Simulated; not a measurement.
# Ga2Os: where the electrons are, part 3 of 3

Aim: see in Ga2Os how the density differs from that of free atoms, which states sit where, how compression changes the bonding charge, where an added electron goes, how the functional moves the density and how the density follows a moved atom. The geometry is as listed and is not relaxed.

DFT r2SCAN, scalar-relativistic, plane waves, PAW. Earlier steps stand in the parts before.

## Step 7: The same cell with LDA

input.yaml reads:

```yaml
crystal:
  lattice:
    - [4.74, 0.0, 0.0]
    - [2.37, 4.121, 0.0]
    - [2.37, 0.0, 4.3735]
  atoms:
    - { symbol: Ga, position: [0.92, 0.16, 0.5] }
    - { symbol: Ga, position: [0.58, 0.84, 0.5] }
    - { symbol: Ga, position: [0.83, 0.34, 0.0] }
    - { symbol: Ga, position: [0.17, 0.66, 0.0] }
    - { symbol: Os, position: [0.25, 0.5, 0.5] }
    - { symbol: Os, position: [0.5, 0.0, 0.0] }
basis:
  ecutwfc: 420
  fft_grid_basis: typed
kpoints:
  mp_grid: { grid: [10, 10, 10] }
hamiltonian:
  xc: lda
scf:
  occupations: { method: gaussian, width: 0.05 }
output:
  forces: true
  stress: true
  eigenvalues: true
  bader: true
  write_density: true
  volumetric_format: npy
```

Started as:

```bash
$ dft run input.yaml --threads 2 --pin off --max-ram 4096MiB --backend cpu --events-out ev --progress --plain --runs-dir out
```

Output:

```text
Warning: RAYON_NUM_THREADS=2 ignored (pool sized by the plan → 2); use --threads N
Engine: dft, aarch64-unknown-linux-gnu
Pseudopotentials: kind: paw
Pseudopotential: Ga, paw, valence charge 13, recommended cutoff 420 eV (normal), Ga.paw
Pseudopotential: Os, paw, valence charge 16, recommended cutoff 420 eV (normal), Os.paw
Functional definition: SPW92
  exchange = slater_x
  correlation = pw_c
Crystal: 6 atoms, lattice volume = 85.430 Å³
Basis set: ecut = 420 eV, 1641 PW (Γ)
Bands: 51, of which v1, the nominal top of the filled ones, is band 42 counted from 1 (41 counted from 0)
Symmetry: 8 space group operations
Space group: Fddd (ITA 70), of the structure as read, at distance tolerance 4.4e-5 Å
k-points: 171 of 1000
Non-local potential: Ga, projectors of the file, l = 0: 2, l = 1: 2, l = 2: 3, l = 3: 1
Non-local potential: Os, projectors of the file, l = 0: 3, l = 1: 2, l = 2: 2, l = 3: 1
PAW form: soft (Blöchl's): semilocal exchange-correlation on the pseudo side does not see the compensation charge
PAW frozen core: Ga, regenerated for the run's functional, and the local potential with it (the file was generated under x = pbe(κ = 0.804, μ = 0.2195149727645171), c = pbe(β = 0.06672455060314922))
PAW frozen core: Os, regenerated for the run's functional, and the local potential with it (the file was generated under x = pbe(κ = 0.804, μ = 0.2195149727645171), c = pbe(β = 0.06672455060314922))
PAW one-centre angular grid: Ga, 590 points (default); XC on 64 Gauss nodes
PAW one-centre angular grid: Os, 590 points (default); XC on 64 Gauss nodes
Initial density: superposition of atomic densities (neutral atoms: chi_scale 0, normalization atom), corrected by the library's trained network
Initial wavefunctions: pseudopotential atomic-orbital guess
Functional: x = slater, c = lda
SCF iter   1: F=—  HF=-37066.037049 eV  |F-HF|=—  |Δ(HF+E_count)|=         —  Δρ=7.41e-3  dr2=1.53e-2  ethr=1.77e-3  ⟨swp⟩=6.1  Hψ=29450  notcnv=0  defer=39
preconditioner: auto → Resta (q_TF=auto, 2.721 Å⁻¹)  ε∞=6.3  [insulator: Δε(μ)=0.595 eV  Ē_g=14.353 eV  σ=0.050 eV  W_gap=1.00  n_scr=26 (ndim 8)  ℏωp=33.1 eV  f_vac=0.000  D(μ)=0.00/eV (n_scr^D=0)  ε∞_Penn≈6.3]
SCF iter   2: F=—  HF=-37066.034701 eV  |F-HF|=—  |Δ(HF+E_count)|=   2.35e-3  Δρ=3.51e-3  dr2=4.94e-3  ethr=1.82e-5  ⟨swp⟩=2.0  Hψ=15516  notcnv=0  defer=193
SCF iter   3: F=—  HF=-37066.034050 eV  |F-HF|=—  |Δ(HF+E_count)|=   6.51e-4  Δρ=1.55e-3  dr2=7.14e-4  ethr=5.88e-6  ⟨swp⟩=2.3  Hψ=12861  notcnv=0  defer=70
automatic band count: iteration 3 solves 50 bands in place of 51: the levels show a gap, and the empty bands left out lie too high to hold charge; the band table lists the bands solved (type scf.n_extra_bands for more)
SCF iter   4: F=—  HF=-37066.033796 eV  |F-HF|=—  |Δ(HF+E_count)|=   2.54e-4  Δρ=2.05e-4  dr2=2.93e-5  ethr=8.49e-7  ⟨swp⟩=2.0  Hψ=11820  notcnv=0  defer=70
SCF iter   5: F=—  HF=-37066.033789 eV  |F-HF|=—  |Δ(HF+E_count)|=   7.71e-6  Δρ=3.38e-5  dr2=6.67e-7  ethr=3.49e-8  ⟨swp⟩=2.0  Hψ=14060  notcnv=0  defer=70
SCF iter   6: F=-37066.033788 eV  HF=-37066.033788 eV  |F-HF|=5.26e-9  |Δ(HF+E_count)|=   2.42e-7  Δρ=8.34e-6  dr2=4.82e-8  ethr=1.19e-10  ⟨swp⟩=7.6  Hψ=37410  notcnv=0
SCF 1 converged in 6 iterations: F = -37066.033788 eV  dr2 = 4.82e-8
SCF converged after 6 iterations
Free energy (F): -37066.033788 eV
Harris-Foulkes:  -37066.033788 eV  (|F-HF|=5.26e-9)
Internal energy: -37066.033788 eV  (E = F + TS)
E sigma→0 (E₀):  -37066.033788 eV
Fermi energy:    17.345201 eV
--- Per-component energies (eV) ---
  E_band       = -163.042093
  E_kinetic    = 1602.454747
  E_local      = -8044.468167  (includes V_loc(G=0)·N_el)
  E_nonlocal   = 1715.974850
  E_hartree    = 3730.492912
  E_xc         = -810.494863
  E_vxc        = -808.843504  (∫ρ·V_xc dr)
  E_paw        = -25147.766916  (= ΣΔE_a)
  E_vpaw       = -2089.148881  (= ΣTr[D̂ρ^β])
  E_aug_tail   = -0.000667  (compensation charges beyond the density's cutoff)
  E_ewald      = -10119.865073
  E_core_change = 7.639388  (= ΣΔE_core)
  E_smearing   = -0.000000  (= −TS)
  E_closure    = -0.000000  (closes the sum)
  Σ components = -37066.033788   (vs F -37066.033788, Δ=0.00e0)
--- Forces (eV/Å), atoms counted from 1 ---
  atom   1  Ga     0.00000000     0.12942508    -0.00000000
  atom   2  Ga    -0.00000000    -0.12942508     0.00000000
  atom   3  Ga     0.00000000    -0.12942508     0.00000000
  atom   4  Ga     0.00000000     0.12942508     0.00000000
  atom   5  Os     0.00000000     0.00000000     0.00000000
  atom   6  Os     0.00000000     0.00000000    -0.00000000
  max |Σ_I F_I| component: 5.20e-18 eV/Å
--- Stress (GPa, compression-positive) ---
       -7.258239       0.000000       0.000000
        0.000000      -6.491207       0.000000
        0.000000       0.000000      -9.052286
  P = ⅓ Tr σ = -7.6006 GPa (-76.006 kbar)
--- Band table (eV; the first three rows and the last of 171) ---
  k-point 0: bands = ["-68.6632", "-68.6578", "-28.1935", "-28.1186", "-28.0770", "-28.0453", "-28.0347", "-28.0123", "1.8552", "1.8790", "1.9546", "1.9972", "2.0670", "2.0756", "2.0885", "2.1281", "2.1312", "2.1601", "2.1627", "2.1767", "2.1844", "2.2036", "2.2090", "2.2104", "2.2391", "2.3056", "2.3432", "2.4551", "4.6560", "10.0473", "12.3966", "12.4085", "12.4241", "12.8789", "13.2052", "13.7132", "13.9047", "14.0393", "15.2440", "15.3386", "16.4580", "17.0561", "19.0209", "20.1576", "20.2026", "20.2521", "20.2993", "20.6055", "20.6855", "20.6920"]
  k-point 1: bands = ["-68.6630", "-68.6580", "-28.1918", "-28.1206", "-28.0766", "-28.0467", "-28.0338", "-28.0122", "1.8442", "1.8876", "1.9543", "2.0192", "2.0542", "2.0720", "2.0955", "2.1188", "2.1390", "2.1455", "2.1554", "2.1703", "2.1759", "2.2022", "2.2097", "2.2445", "2.2481", "2.3033", "2.3440", "2.4519", "4.7463", "9.8749", "11.8708", "12.4586", "12.6194", "13.1458", "13.1924", "13.8009", "13.8094", "14.1328", "14.7602", "15.8950", "16.3884", "16.7824", "19.2776", "19.4334", "20.1631", "20.2925", "20.5467", "20.5771", "20.9475", "21.1078"]
  k-point 2: bands = ["-68.6626", "-68.6583", "-28.1869", "-28.1264", "-28.0753", "-28.0504", "-28.0313", "-28.0124", "1.8277", "1.9121", "1.9558", "2.0084", "2.0614", "2.0821", "2.1011", "2.1089", "2.1181", "2.1340", "2.1488", "2.1718", "2.1891", "2.1983", "2.2089", "2.2621", "2.2825", "2.3018", "2.3435", "2.4428", "5.0165", "9.3261", "11.7498", "12.1896", "12.6411", "12.9995", "13.1826", "14.0656", "14.1850", "14.3300", "14.4008", "16.1659", "16.2376", "16.4782", "18.6576", "19.6505", "20.2131", "20.4329", "20.4664", "21.1636", "21.3410", "21.8416"]
  k-point 170: bands = ["-68.6609", "-68.6601", "-28.1656", "-28.1544", "-28.0613", "-28.0550", "-28.0268", "-28.0227", "1.8402", "1.8542", "1.9450", "1.9610", "1.9985", "2.0281", "2.0354", "2.0639", "2.0756", "2.0946", "2.1926", "2.2015", "2.2265", "2.2402", "2.2784", "2.2980", "2.3402", "2.3530", "2.3989", "2.4040", "7.9120", "8.2375", "8.9010", "9.5768", "13.5176", "13.6108", "13.7139", "14.1670", "14.2846", "14.3339", "15.1021", "15.1820", "16.5238", "16.6245", "18.5088", "19.0664", "19.2706", "19.6367", "20.6756", "21.1348", "22.1586", "22.7564"]
--- Bader charges: 6 sites ---
  site symbol  charge [e]  shift [e]
     0     Ga      0.3836     0.0007
     1     Ga      0.3836     0.0007
     2     Ga      0.3836     0.0007
     3     Ga      0.3836     0.0007
     4     Os     -0.7671     0.0013
     5     Os     -0.7672     0.0013
  estimated error of the sums over rays = 5.6e-4 e
```

Run time: 43 s. Hardware: 2 threads of Arm Neoverse V2, shared host; peak memory 0.71 GiB.

Density with LDA less that of the base run, valid outside the PAW spheres.

The difference in a lattice plane of the grid's cell (edges 4.74 and 4.75 Å, at 0.000 of the third edge), which holds Ga and Os.

Ten even steps from ' ' (-203.67 × 10⁻³ e/Å³) to '@' (119.32 × 10⁻³ e/Å³):
```
******************++++**%%%%**++++**************
**********************++++++++++++**************
************************++++==++++**************
****************************++++****************
****++==++**************************************
****==::..==************************************
****++::  ..==**********************************
******++----==**********************************
**********++************************************
************************************************
**************************************++********
************************************==----++****
************************************==..  ::++**
**************************************==..::==**
****************************************++==++**
******************++++**************************
****************++++==++++**********************
****************++++++++++++********************
****************++++**%%%%**++++****************
******************++**%%@@%%**++****************
```
Columns run along the first of these edges and rows up along the second, over one cell in 24 and 20 even steps from the bottom left corner. Atoms in the plane (fractional): Ga at (0.83, 0.34), Ga at (0.17, 0.66), Os at (0.50, 0.00).

**How does the change of level move the electrons?**

LDA has more density at the edge of the Ga core regions (up to 0.02 e/Å³) and less 1.5 Å from an Os nucleus (by 0.009 e/Å³). Bader charges are Ga +0.45 and Os −0.89 e with r2SCAN and Ga +0.38 and Os −0.77 e with LDA. The gap on the mesh is 0.82 eV with r2SCAN and 0.58 eV with LDA.

## Step 8: Moving Ga1 by 0.05 Å

The shift is (0.004, 0.035, 0.035) Å; all periodic copies of the atom move with it.

input.yaml reads:

```yaml
crystal:
  lattice:
    - [4.74, 0.0, 0.0]
    - [2.37, 4.121, 0.0]
    - [2.37, 0.0, 4.3735]
  atoms:
    - { symbol: Ga, position: [0.912459547, 0.1685134786, 0.5081029389] }
    - { symbol: Ga, position: [0.58, 0.84, 0.5] }
    - { symbol: Ga, position: [0.83, 0.34, 0.0] }
    - { symbol: Ga, position: [0.17, 0.66, 0.0] }
    - { symbol: Os, position: [0.25, 0.5, 0.5] }
    - { symbol: Os, position: [0.5, 0.0, 0.0] }
basis:
  ecutwfc: 500
  fft_grid_basis: typed
kpoints:
  mp_grid: { grid: [10, 10, 10] }
hamiltonian:
  xc: r2scan
scf:
  occupations: { method: gaussian, width: 0.05 }
output:
  forces: true
  stress: true
  eigenvalues: true
  bader: true
  write_density: true
  volumetric_format: npy
```

Started as:

```bash
$ dft run input.yaml --threads 2 --pin off --max-ram 4096MiB --backend cpu --events-out ev --progress --plain --runs-dir out
```

Output (excerpt; [...] marks lines left out):

```text
Warning: RAYON_NUM_THREADS=2 ignored (pool sized by the plan → 2); use --threads N
[...]
[... 4 set-up lines as earlier in the session ...]
[...]
Crystal: 6 atoms, lattice volume = 85.430 Å³
[...]
        0.113868      -0.570987       0.057611
        0.219777       0.057611      -2.254227
  P = ⅓ Tr σ = -1.5481 GPa (-15.481 kbar)
--- Band table (eV; the first three rows and the last of 504) ---
[...]
--- Bader charges: 6 sites ---
  site symbol  charge [e]  shift [e]
     0     Ga      0.4436     0.0007
     1     Ga      0.4452     0.0007
     2     Ga      0.4469     0.0007
     3     Ga      0.4455     0.0007
     4     Os     -0.8898     0.0015
     5     Os     -0.8914     0.0015
  estimated error of the sums over rays = 8.2e-4 e
```

Wall time 4 min (2 threads of Arm Neoverse V2, shared host); peak memory 2 GiB.

Change of the density less the rigid motion of the neutral atom's own density.

About 0.04 e is rearranged in the cell. 

The force on it changes by 0.46 eV/Å along the move, against it: a stiffness of about 9.2 eV/Å² for this sublattice shift.

## Step 9: What came out

This closing draws on all 3 parts.

| quantity | value |
| --- | --- |
| gap on the mesh | 0.82 eV |
| pressure | -1.5 GPa |
| Bader charges | Ga +0.45, Os -0.89 e |
| the top of the valence band | Os 5d (80 %) and Ga 4p (15 %) |
| the bottom of the conduction band | Os 5d (65 %) and Ga 4p (25 %) |
| at 85 % volume | 46.2 GPa, gap 1.02 eV, Bader Ga +0.49, Os -0.98 e |
| with LDA | gap 0.58 eV, -7.6 GPa, 43 s against 73 s |
| stiffness against the shift of Ga1 | 9.2 eV/Å² |

In words: Ga–Os (2.57 Å): Δρ is +0.06 e/Å³ at the midpoint. Ga–Ga (2.60 Å): Δρ is +0.02 e/Å³ at the midpoint. Ga–Os goes from 2.57 to 2.44 Å with the volume, and the deformation density at its midpoint from +0.06 to +0.07 e/Å³. In space (atomic cells sized by Bader volumes, not orbital character) the change of density that the added electron brings, screening included, divides as Ga about 50 % and Os about 50 %; this need not match the band edge's orbital character. LDA has more density at the edge of the Ga core regions (up to 0.02 e/Å³) and less 1.5 Å from an Os nucleus (by 0.009 e/Å³). These runs have no spin-orbit coupling; with Os it would split and shift bands.

The gaps are Kohn-Sham values of a semilocal functional, not quasiparticle or optical gaps. Such gaps usually fall short of the measured ones.
